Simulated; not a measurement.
# TiO2: Cl on a O site

Aim: put Cl on a O site into a supercell of TiO2 (C2/c host), relax it, and see where its spin, its levels and any extra charge sit.

Program: an electronic-structure code. Level of theory: DFT PBE, scalar-relativistic, plane waves, PAW. These are calculated values, not measurements.

## (1) The system as given

Symmetry: C2/c, No. 15, monoclinic system. Conventional cell: a = 5.412 Å, b = 5.413 Å, c = 5.472 Å, α = 90.00°, β = 118.77°, γ = 90.00°. Around Ti (site symmetry 2) lie 6 O at 1.93 to 2.00 Å. Around O (site symmetry 1) lie 3 Ti at 1.93 to 2.00 Å.

Cell or atoms stand a little off a more symmetric structure (I4_1/amd at a tolerance of 0.3 Å), so results at this geometry aren't those of that ideal crystal.

As a file:

```cif
data_structure
_symmetry_space_group_name_H-M 'P 1'
_symmetry_Int_Tables_number 1
_cell_length_a 7.6972
_cell_length_b 7.6972
_cell_length_c 10.8241
_cell_angle_alpha 69.993
_cell_angle_beta 69.993
_cell_angle_gamma 89.382
_cell_volume 562.11
loop_
_atom_site_label
_atom_site_type_symbol
_atom_site_fract_x
_atom_site_fract_y
_atom_site_fract_z
_atom_site_occupancy
Ti1 Ti 0.69205 0.05795 0.25000 1
Ti2 Ti 0.19206 0.55795 0.25000 1
Ti3 Ti 0.44205 0.30795 0.50000 1
Ti4 Ti 0.94205 0.80795 0.50000 1
Ti5 Ti 0.19206 0.55795 0.75000 1
Ti6 Ti 0.69205 0.05795 0.75000 1
Ti7 Ti 0.94205 0.80795 0.00000 1
Ti8 Ti 0.44205 0.30795 0.00000 1
Ti9 Ti 0.80795 0.44205 0.25000 1
Ti10 Ti 0.30795 0.94205 0.25000 1
Ti11 Ti 0.55795 0.69205 0.50000 1
Ti12 Ti 0.05795 0.19206 0.50000 1
Ti13 Ti 0.30795 0.94205 0.75000 1
Ti14 Ti 0.80795 0.44205 0.75000 1
Ti15 Ti 0.05795 0.19205 0.00000 1
Ti16 Ti 0.55795 0.69205 0.00000 1
O1 O 0.72704 0.60581 0.10499 1
O2 O 0.22704 0.10581 0.10499 1
O3 O 0.47704 0.85581 0.35499 1
O4 O 0.97704 0.35581 0.35499 1
O5 O 0.22704 0.10581 0.60499 1
O6 O 0.72704 0.60581 0.60499 1
O7 O 0.97704 0.35581 0.85499 1
O8 O 0.47704 0.85581 0.85499 1
O9 O 0.77296 0.89419 0.39501 1
O10 O 0.27296 0.39419 0.39501 1
O11 O 0.52296 0.14419 0.64501 1
O12 O 0.02296 0.64419 0.64501 1
O13 O 0.27296 0.39419 0.89501 1
O14 O 0.77296 0.89419 0.89501 1
O15 O 0.02296 0.64419 0.14501 1
O16 O 0.52296 0.14419 0.14501 1
O17 O 0.64419 0.52296 0.39501 1
O18 O 0.14419 0.02296 0.39501 1
O19 O 0.39419 0.77296 0.64501 1
O20 O 0.89419 0.27296 0.64501 1
O21 O 0.14419 0.02296 0.89501 1
O22 O 0.64419 0.52296 0.89501 1
O23 O 0.89419 0.27296 0.14501 1
O24 O 0.39419 0.77296 0.14501 1
O25 O 0.85581 0.97704 0.10499 1
O26 O 0.35581 0.47704 0.10499 1
O27 O 0.60581 0.22704 0.35499 1
O28 O 0.10581 0.72704 0.35499 1
O29 O 0.35581 0.47704 0.60499 1
O30 O 0.85581 0.97704 0.60499 1
O31 O 0.10581 0.72704 0.85499 1
O32 O 0.60581 0.22704 0.85499 1
```

The runs take a perfect supercell of 48 atoms; the defect goes to fractional position (0.727, 0.606, 0.105).

## (2) The perfect supercell

The input, input.yaml:

```yaml
crystal:
  lattice:
    - [2.633531, -5.41331, -4.796637]
    - [2.633531, 5.41331, -4.796637]
    - [10.824136, 0.0, 0.0]
  atoms:
    - { symbol: Ti, position: [0.692055, 0.057945, 0.25] }
    - { symbol: Ti, position: [0.192055, 0.557945, 0.25] }
    - { symbol: Ti, position: [0.442055, 0.307945, 0.5] }
    - { symbol: Ti, position: [0.942055, 0.807945, 0.5] }
    - { symbol: Ti, position: [0.192055, 0.557945, 0.75] }
    - { symbol: Ti, position: [0.692055, 0.057945, 0.75] }
    - { symbol: Ti, position: [0.942055, 0.807945, 0.0] }
    - { symbol: Ti, position: [0.442055, 0.307945, 0.0] }
    - { symbol: Ti, position: [0.807945, 0.442055, 0.25] }
    - { symbol: Ti, position: [0.307945, 0.942055, 0.25] }
    - { symbol: Ti, position: [0.557945, 0.692055, 0.5] }
    - { symbol: Ti, position: [0.057945, 0.192055, 0.5] }
    - { symbol: Ti, position: [0.307945, 0.942055, 0.75] }
    - { symbol: Ti, position: [0.807945, 0.442055, 0.75] }
    - { symbol: Ti, position: [0.057945, 0.192055, 0.0] }
    - { symbol: Ti, position: [0.557945, 0.692055, 0.0] }
    - { symbol: O, position: [0.727042, 0.605809, 0.104994] }
    - { symbol: O, position: [0.227042, 0.105809, 0.104994] }
    - { symbol: O, position: [0.477042, 0.855809, 0.354994] }
    - { symbol: O, position: [0.977042, 0.355809, 0.354994] }
    - { symbol: O, position: [0.227042, 0.105809, 0.604994] }
    - { symbol: O, position: [0.727042, 0.605809, 0.604994] }
    - { symbol: O, position: [0.977042, 0.355809, 0.854994] }
    - { symbol: O, position: [0.477042, 0.855809, 0.854994] }
    - { symbol: O, position: [0.772958, 0.894191, 0.395006] }
    - { symbol: O, position: [0.272958, 0.394191, 0.395006] }
    - { symbol: O, position: [0.522958, 0.144191, 0.645006] }
    - { symbol: O, position: [0.022958, 0.644191, 0.645006] }
    - { symbol: O, position: [0.272958, 0.394191, 0.895006] }
    - { symbol: O, position: [0.772958, 0.894191, 0.895006] }
    - { symbol: O, position: [0.022958, 0.644191, 0.145006] }
    - { symbol: O, position: [0.522958, 0.144191, 0.145006] }
    - { symbol: O, position: [0.644191, 0.522958, 0.395006] }
    - { symbol: O, position: [0.144191, 0.022958, 0.395006] }
    - { symbol: O, position: [0.394191, 0.772958, 0.645006] }
    - { symbol: O, position: [0.894191, 0.272958, 0.645006] }
    - { symbol: O, position: [0.144191, 0.022958, 0.895006] }
    - { symbol: O, position: [0.644191, 0.522958, 0.895006] }
    - { symbol: O, position: [0.894191, 0.272958, 0.145006] }
    - { symbol: O, position: [0.394191, 0.772958, 0.145006] }
    - { symbol: O, position: [0.855809, 0.977042, 0.104994] }
    - { symbol: O, position: [0.355809, 0.477042, 0.104994] }
    - { symbol: O, position: [0.605809, 0.227042, 0.354994] }
    - { symbol: O, position: [0.105809, 0.727042, 0.354994] }
    - { symbol: O, position: [0.355809, 0.477042, 0.604994] }
    - { symbol: O, position: [0.855809, 0.977042, 0.604994] }
    - { symbol: O, position: [0.105809, 0.727042, 0.854994] }
    - { symbol: O, position: [0.605809, 0.227042, 0.854994] }
basis:
  ecutwfc: 420
  fft_grid_basis: typed
kpoints:
  mp_grid: { grid: [2, 2, 1] }
hamiltonian:
  xc: pbe
  pseudopotentials: { kind: paw }
scf:
  occupations: { method: gaussian, width: 0.05 }
output:
  forces: true
  stress: false
  eigenvalues: true
  bader: false
  write_density: true
  volumetric_format: npy
```

On the command line:

```bash
> dft run input.yaml --threads 4 --pin off --max-ram 10240MiB --backend cpu --events-out ev --progress --plain --runs-dir out
```

Standard output, cut to the lines that bear on the results:

```text
Warning: RAYON_NUM_THREADS=4 ignored (pool sized by the plan → 4); use --threads N
[...]
Pseudopotentials: kind: paw
Pseudopotential: Ti, paw, valence charge 12, recommended cutoff 420 eV (normal), Ti.paw
Pseudopotential: O, paw, valence charge 6, recommended cutoff 420 eV (normal), O.paw
Functional definition: PBE
[...]
Crystal: 48 atoms, lattice volume = 562.112 Å³
Basis set: ecut = 420 eV, 10985 PW (Γ), exchange–correlation on 108×108×150 points (8 copies of the dense FFT grid, shifted against one another)
Bands: 240, of which v1, the nominal top of the filled ones, is band 192 counted from 1 (191 counted from 0)
Symmetry: 32 space group operations
Space group: C2/c (ITA 15), of the structure as read, at distance tolerance 8.3e-5 Å
[...]
SCF iter   7: F=-58219.820656 eV  HF=-58219.820656 eV  |F-HF|=6.97e-8  |Δ(HF+E_count)|=   1.88e-6  Δρ=3.39e-6  dr2=4.76e-8  ethr=2.60e-11  ⟨swp⟩=8.0  Hψ=2639  notcnv=0
[...]
SCF converged after 7 iterations
Free energy (F): -58219.820656 eV
[...]
E sigma→0 (E₀):  -58219.820656 eV
Fermi energy:    7.950929 eV
[...]
--- Forces (eV/Å), atoms counted from 1 ---
  atom   1  Ti    -0.00000000     0.04064519    -0.00000000
  atom   2  Ti     0.00000000     0.04064519    -0.00000000
  atom   3  Ti    -0.00000000     0.04064519    -0.00000000
  atom   4  Ti    -0.00000000     0.04064519     0.00000000
  atom   5  Ti     0.00000000     0.04064519     0.00000000
  atom   6  Ti     0.00000000     0.04064519     0.00000000
  atom   7  Ti    -0.00000000     0.04064519    -0.00000000
  atom   8  Ti     0.00000000     0.04064519    -0.00000000
[...]
--- Band table (eV) ---
[...]
```

Wall time 6.4 s (4 threads of Arm Neoverse V1, shared host); peak memory 2 GiB.

## (3) Relaxing the defect cell

Atoms within 3.2 Å of the site are nudged at random by about 0.03 Å, and the nearest get small starting moments, so that symmetry and spin can break.

The input, input.yaml:

```yaml
crystal:
  lattice:
    - [2.633531, -5.41331, -4.796637]
    - [2.633531, 5.41331, -4.796637]
    - [10.824136, 0.0, 0.0]
  atoms:
    - { symbol: Ti, position: [0.692055, 0.057945, 0.25] }
    - { symbol: Ti, position: [0.192055, 0.557945, 0.25] }
    - { symbol: Ti, position: [0.442055, 0.307945, 0.5] }
    - { symbol: Ti, position: [0.942055, 0.807945, 0.5] }
    - { symbol: Ti, position: [0.192055, 0.557945, 0.75] }
    - { symbol: Ti, position: [0.692055, 0.057945, 0.75] }
    - { symbol: Ti, position: [0.9529099713, 0.8113151324, -0.0077698786], spin: 0.5 }
    - { symbol: Ti, position: [0.442055, 0.307945, 0.0] }
    - { symbol: Ti, position: [0.8122816407, 0.4381039661, 0.2485799239], spin: 0.5 }
    - { symbol: Ti, position: [0.307945, 0.942055, 0.25] }
    - { symbol: Ti, position: [0.557945, 0.692055, 0.5] }
    - { symbol: Ti, position: [0.057945, 0.192055, 0.5] }
    - { symbol: Ti, position: [0.307945, 0.942055, 0.75] }
    - { symbol: Ti, position: [0.807945, 0.442055, 0.75] }
    - { symbol: Ti, position: [0.057945, 0.192055, 0.0] }
    - { symbol: Ti, position: [0.5521580529, 0.691909214, -0.0021269693], spin: 0.5 }
    - { symbol: Cl, position: [0.7316590366, 0.6038242055, 0.1008599269], spin: 0.5 }
    - { symbol: O, position: [0.227042, 0.105809, 0.104994] }
    - { symbol: O, position: [0.477042, 0.855809, 0.354994] }
    - { symbol: O, position: [0.977042, 0.355809, 0.354994] }
    - { symbol: O, position: [0.227042, 0.105809, 0.604994] }
    - { symbol: O, position: [0.727042, 0.605809, 0.604994] }
    - { symbol: O, position: [0.977042, 0.355809, 0.854994] }
    - { symbol: O, position: [0.477042, 0.855809, 0.854994] }
    - { symbol: O, position: [0.772958, 0.894191, 0.395006] }
    - { symbol: O, position: [0.272958, 0.394191, 0.395006] }
    - { symbol: O, position: [0.522958, 0.144191, 0.645006] }
    - { symbol: O, position: [0.022958, 0.644191, 0.645006] }
    - { symbol: O, position: [0.272958, 0.394191, 0.895006] }
    - { symbol: O, position: [0.773401492, 0.8935503251, 0.89383209] }
    - { symbol: O, position: [0.0300063761, 0.641348775, 0.1386282022] }
    - { symbol: O, position: [0.522958, 0.144191, 0.145006] }
    - { symbol: O, position: [0.641188152, 0.52757263, 0.3932420374] }
    - { symbol: O, position: [0.144191, 0.022958, 0.395006] }
    - { symbol: O, position: [0.394191, 0.772958, 0.645006] }
    - { symbol: O, position: [0.894191, 0.272958, 0.645006] }
    - { symbol: O, position: [0.144191, 0.022958, 0.895006] }
    - { symbol: O, position: [0.6456909919, 0.5201743476, 0.8906024951] }
    - { symbol: O, position: [0.8963839168, 0.2640101604, 0.1472292067] }
    - { symbol: O, position: [0.391676506, 0.7718838869, 0.1443090819] }
    - { symbol: O, position: [0.8646517317, 0.9769412041, 0.0988051172] }
    - { symbol: O, position: [0.3547746981, 0.4788831524, 0.1063922851] }
    - { symbol: O, position: [0.6138423139, 0.2306917815, 0.351610987] }
    - { symbol: O, position: [0.105809, 0.727042, 0.354994] }
    - { symbol: O, position: [0.355809, 0.477042, 0.604994] }
    - { symbol: O, position: [0.855809, 0.977042, 0.604994] }
    - { symbol: O, position: [0.1099966659, 0.7269782122, 0.85781707] }
    - { symbol: O, position: [0.605809, 0.227042, 0.854994] }
magnetization:
  spin_polarized: true
basis:
  ecutwfc: 420
  fft_grid_basis: typed
kpoints:
  mp_grid: { grid: [2, 2, 1] }
hamiltonian:
  xc: pbe
  pseudopotentials: { kind: paw }
scf:
  occupations: { method: gaussian, width: 0.05 }
output:
  forces: true
  stress: false
  eigenvalues: false
  bader: false
  write_density: false
  volumetric_format: npy
  populations: true
relax:
  adjacent_minimum: "off"
  max_steps: 30
  f_tol: 0.05
```

On the command line:

```bash
> dft run input.yaml --threads 4 --pin off --max-ram 10240MiB --backend cpu --events-out ev --progress --plain --runs-dir out
```

Standard output:

```text
settings of this run that can trade accuracy for cost: output.eigenvalues: false. Do not mix this run's numbers with those of runs without the same settings; the input reference describes each key
Warning: RAYON_NUM_THREADS=4 ignored (pool sized by the plan → 4); use --threads N
Engine: dft, aarch64-unknown-linux-gnu
[... 2 set-up lines as earlier in the session ...]
Pseudopotential: Cl, paw, valence charge 7, recommended cutoff 420 eV (normal), Cl.paw
[... 2 set-up lines as earlier in the session ...]
  parameter kappa = 0.804
  parameter beta = 0.06672455060314922
  exchange = pbe_x(kappa = kappa, mu = beta*pi^2/3)
  correlation = pbe_c(beta = beta)
Crystal: 48 atoms, lattice volume = 562.112 Å³
Basis set: ecut = 420 eV, 10985 PW (Γ), exchange–correlation on 108×108×150 points (8 copies of the dense FFT grid, shifted against one another)
Bands: 242, of which v1, the nominal top of the filled ones, is band 193 counted from 1 (192 counted from 0)
Symmetry: 1 space group operations
Space group: P1 (ITA 1), of the structure as read, at distance tolerance 8.3e-5 Å
Magnetic group: BNS 1.1 (UNI 1), of the structure as read, at distance tolerance 8.3e-5 Å
k-points: 4
Non-local potential: Ti, projectors of the file, l = 0: 3, l = 1: 2, l = 2: 3, l = 3: 1
Non-local potential: Cl, projectors of the file, l = 0: 2, l = 1: 2, l = 2: 2
Non-local potential: O, projectors of the file, l = 0: 2, l = 1: 2, l = 2: 1
PAW form: soft (Blöchl's): semilocal exchange-correlation on the pseudo side does not see the compensation charge
PAW one-centre angular grid: Ti, 590 points (default); XC on 64 Gauss nodes
PAW one-centre angular grid: Cl, 110 points (default); XC on 64 Gauss nodes
PAW one-centre angular grid: O, 110 points (default); XC on 64 Gauss nodes
Initial density: superposition of atomic densities (chi_scale 0.1, normalization cell, long waves kept (reshape's long-wave potential 0.20 eV rms))
Starting moments: Σ|m| = 2 μB on 4 of 48 sites
Initial wavefunctions: pseudopotential atomic-orbital guess
Functional: x = pbe(κ = 0.804, μ = 0.2195149727645171), c = pbe(β = 0.06672455060314922)
SCF iter   1: F=—  HF=-58729.439083 eV  |F-HF|=—  |Δ(HF+E_count)|=         —  Δρ=3.10e-2 (↑2.95e-2 ↓3.10e-2)  dr2=2.18e1  dr2_m=2.08e-1  M=0.500 μB ∫|m|=1.006 μB  β_m=0.30  ethr=3.10e-3  ⟨swp⟩=5.0  Hψ=7247  notcnv=0  defer=15
Mixer restart at iter 1: flushing history
preconditioner: auto → Kerker (q_TF=auto, 2.562 Å⁻¹)  [metal: Δε(μ)=0.003 eV  Ē_g=9.778 eV  σ=0.050 eV  W_gap=0.03  n_scr=158 (ndim 8)  ℏωp=25.1 eV  f_vac=0.000  D(μ)=5.65/eV (n_scr^D=32)]
spin=Collinear: Kerker preconditioning applied to the charge; magnetization (m = ρ↑ − ρ↓) channel mixes plain (no charge-response kernel on spin).
SCF iter   2: F=—  HF=-58727.625526 eV  |F-HF|=—  |Δ(HF+E_count)|=    1.81e0  Δρ=2.13e-2 (↑1.98e-2 ↓2.13e-2)  dr2=1.05e1  dr2_m=1.12e-1  M=0.500 μB ∫|m|=0.952 μB  β_m=0.51  ethr=3.10e-3  ⟨swp⟩=2.0  Hψ=2282  notcnv=0  defer=344
preconditioner: auto → Resta (q_TF=auto, 2.562 Å⁻¹)  ε∞=7.9  [insulator: Δε(μ)=0.164 eV  Ē_g=9.539 eV  σ=0.050 eV  W_gap=0.50  n_scr=158 (ndim 8)  ℏωp=25.1 eV  f_vac=0.000  D(μ)=6.09/eV (n_scr^D=32)  ε∞_Penn≈7.9]
spin=Collinear: Resta preconditioning applied to the charge; magnetization (m = ρ↑ − ρ↓) channel mixes plain (no charge-response kernel on spin).
SCF iter   3: F=—  HF=-58727.475405 eV  |F-HF|=—  |Δ(HF+E_count)|=   1.50e-1  Δρ=1.11e-2 (↑1.07e-2 ↓1.11e-2)  dr2=3.73e0  dr2_m=1.52e-2  M=0.500 μB ∫|m|=0.790 μB  β_m=0.58  ethr=2.72e-3  ⟨swp⟩=2.0  Hψ=2760  notcnv=0  defer=344
SCF iter   4: F=—  HF=-58726.983079 eV  |F-HF|=—  |Δ(HF+E_count)|=   4.92e-1  Δρ=4.11e-3 (↑4.11e-3 ↓3.86e-3)  dr2=4.36e-1  dr2_m=1.42e-3  M=0.493 μB ∫|m|=0.669 μB  β_m=0.67  ethr=9.68e-4  ⟨swp⟩=2.0  Hψ=3059  notcnv=0  defer=337
[... 126 lines left out ...]
    - { symbol: O, position: [0.48159208760452443, 0.855360126254309, 0.35314392789800847] }
    - { symbol: O, position: [0.9851909395931258, 0.35631133856678526, 0.36815850375283216] }
    - { symbol: O, position: [0.2340166941998531, 0.11005119964104017, 0.6013616071761072] }
    - { symbol: O, position: [0.7357753530771796, 0.6027712570983248, 0.5969157039963893] }
    - { symbol: O, position: [0.9656107292348651, 0.36425453059954893, 0.8644850847931346] }
    - { symbol: O, position: [0.46385296814841737, 0.8747645215083382, 0.8515115939642048] }
    - { symbol: O, position: [0.774351462174438, 0.8920874514986653, 0.3961013420747792] }
    - { symbol: O, position: [0.283277225152744, 0.3962538641561145, 0.3899016214732189] }
    - { symbol: O, position: [0.5271567488687718, 0.15128022342156722, 0.6430516133000483] }
    - { symbol: O, position: [0.02194822025523252, 0.6437628110813318, 0.6457446419364541] }
    - { symbol: O, position: [0.2678750546341619, 0.38853663439938585, 0.8933690835899043] }
    - { symbol: O, position: [0.759633569202598, 0.8855223409241999, 0.9004942935140502] }
    - { symbol: O, position: [0.009210224213315132, 0.6413931180775898, 0.15289953774173343] }
    - { symbol: O, position: [0.5215112255289251, 0.15258807202625116, 0.14792018584577846] }
    - { symbol: O, position: [0.6489565301693941, 0.5231881963722943, 0.3934278526338131] }
    - { symbol: O, position: [0.14856350927934941, 0.024888068602087657, 0.3933339965213593] }
    - { symbol: O, position: [0.39799688060318006, 0.7744326004696916, 0.6441772130174167] }
    - { symbol: O, position: [0.8992504988208776, 0.2685159190738276, 0.6510731367280034] }
    - { symbol: O, position: [0.1351597047214585, 0.026119785292083197, 0.892109844724471] }
    - { symbol: O, position: [0.6196672704023434, 0.5383112098296214, 0.8741720598666156] }
    - { symbol: O, position: [0.915530173876512, 0.24643507776311585, 0.16525539973067466] }
    - { symbol: O, position: [0.39913045760211524, 0.7708969716995169, 0.14423911970874348] }
    - { symbol: O, position: [0.8482808166505031, 0.9773254416462251, 0.10308074271285589] }
    - { symbol: O, position: [0.3436904142303127, 0.48384444243847574, 0.09715882535013426] }
    - { symbol: O, position: [0.6134162819734812, 0.22193943909287153, 0.3604758515623655] }
    - { symbol: O, position: [0.11188053875510101, 0.7314402538608873, 0.35323981360283574] }
    - { symbol: O, position: [0.3564245085276638, 0.4820916535859458, 0.6030268187527666] }
    - { symbol: O, position: [0.8607514401410857, 0.9783733487755065, 0.6040485378065253] }
    - { symbol: O, position: [0.11096129887231082, 0.7320887562599936, 0.8509067030613658] }
    - { symbol: O, position: [0.6089386353790542, 0.22706401624906075, 0.8573186768206719] }
--- Löwdin populations: 48 sites ---
  site symbol       q [e]    m [muB]
     0     Ti     10.6557     0.0002
     1     Ti     10.6503     0.0002
     2     Ti     10.6574     0.0001
     3     Ti     10.6449     0.0002
     4     Ti     10.6411     0.0002
     5     Ti     10.6494     0.0002
     6     Ti     10.6850     0.0002
     7     Ti     10.6537     0.0002
     8     Ti     10.7363    -0.0001
     9     Ti     10.6454    -0.0002
    10     Ti     10.6466    -0.0002
    11     Ti     10.6534    -0.0002
    12     Ti     10.6544    -0.0002
    13     Ti     10.6489    -0.0002
    14     Ti     10.6495    -0.0002
    15     Ti     10.7353    -0.0001
    16     Cl      7.1892    -0.0000
    17      O      6.6380     0.0000
    18      O      6.6453     0.0000
    19      O      6.5926     0.0000
    20      O      6.6217     0.0000
    21      O      6.6364     0.0000
    22      O      6.6621     0.0000
    23      O      6.5918     0.0000
    24      O      6.6341    -0.0000
    25      O      6.6510    -0.0000
    26      O      6.6576    -0.0000
    27      O      6.6474    -0.0000
    28      O      6.6333    -0.0000
    29      O      6.6689    -0.0000
    30      O      6.6811    -0.0000
    31      O      6.6605    -0.0000
    32      O      6.6348     0.0000
    33      O      6.6440     0.0000
    34      O      6.6425     0.0000
    35      O      6.6391     0.0000
    36      O      6.6221     0.0000
    37      O      6.6506     0.0000
    38      O      6.6487     0.0000
    39      O      6.6413     0.0000
    40      O      6.6418    -0.0000
    41      O      6.6529    -0.0000
    42      O      6.6436    -0.0000
    43      O      6.6394    -0.0000
    44      O      6.6486    -0.0000
    45      O      6.6519    -0.0000
    46      O      6.6503    -0.0000
    47      O      6.6332    -0.0000
  spilling = 0.003369 (of n_electrons = 385.000000)
settings of this run that can trade accuracy for cost: output.eigenvalues: false. Do not mix this run's numbers with those of runs without the same settings; the input reference describes each key
```

Run time: 5.2 min. Hardware: 4 threads of Arm Neoverse V1, shared host; peak memory 2.9 GiB.

```
step  energy from step 1 (eV)  largest force component (eV/Å)
   1                    0.000                           7.424
   2                   -2.880                           2.249
   3                   -3.546                           0.839
   4                   -3.723                           0.381
   5                   -3.777                           0.111
   6                   -3.801                           0.103
   7                   -3.811                           0.039
```

(Part 1 of 4 ends here.)
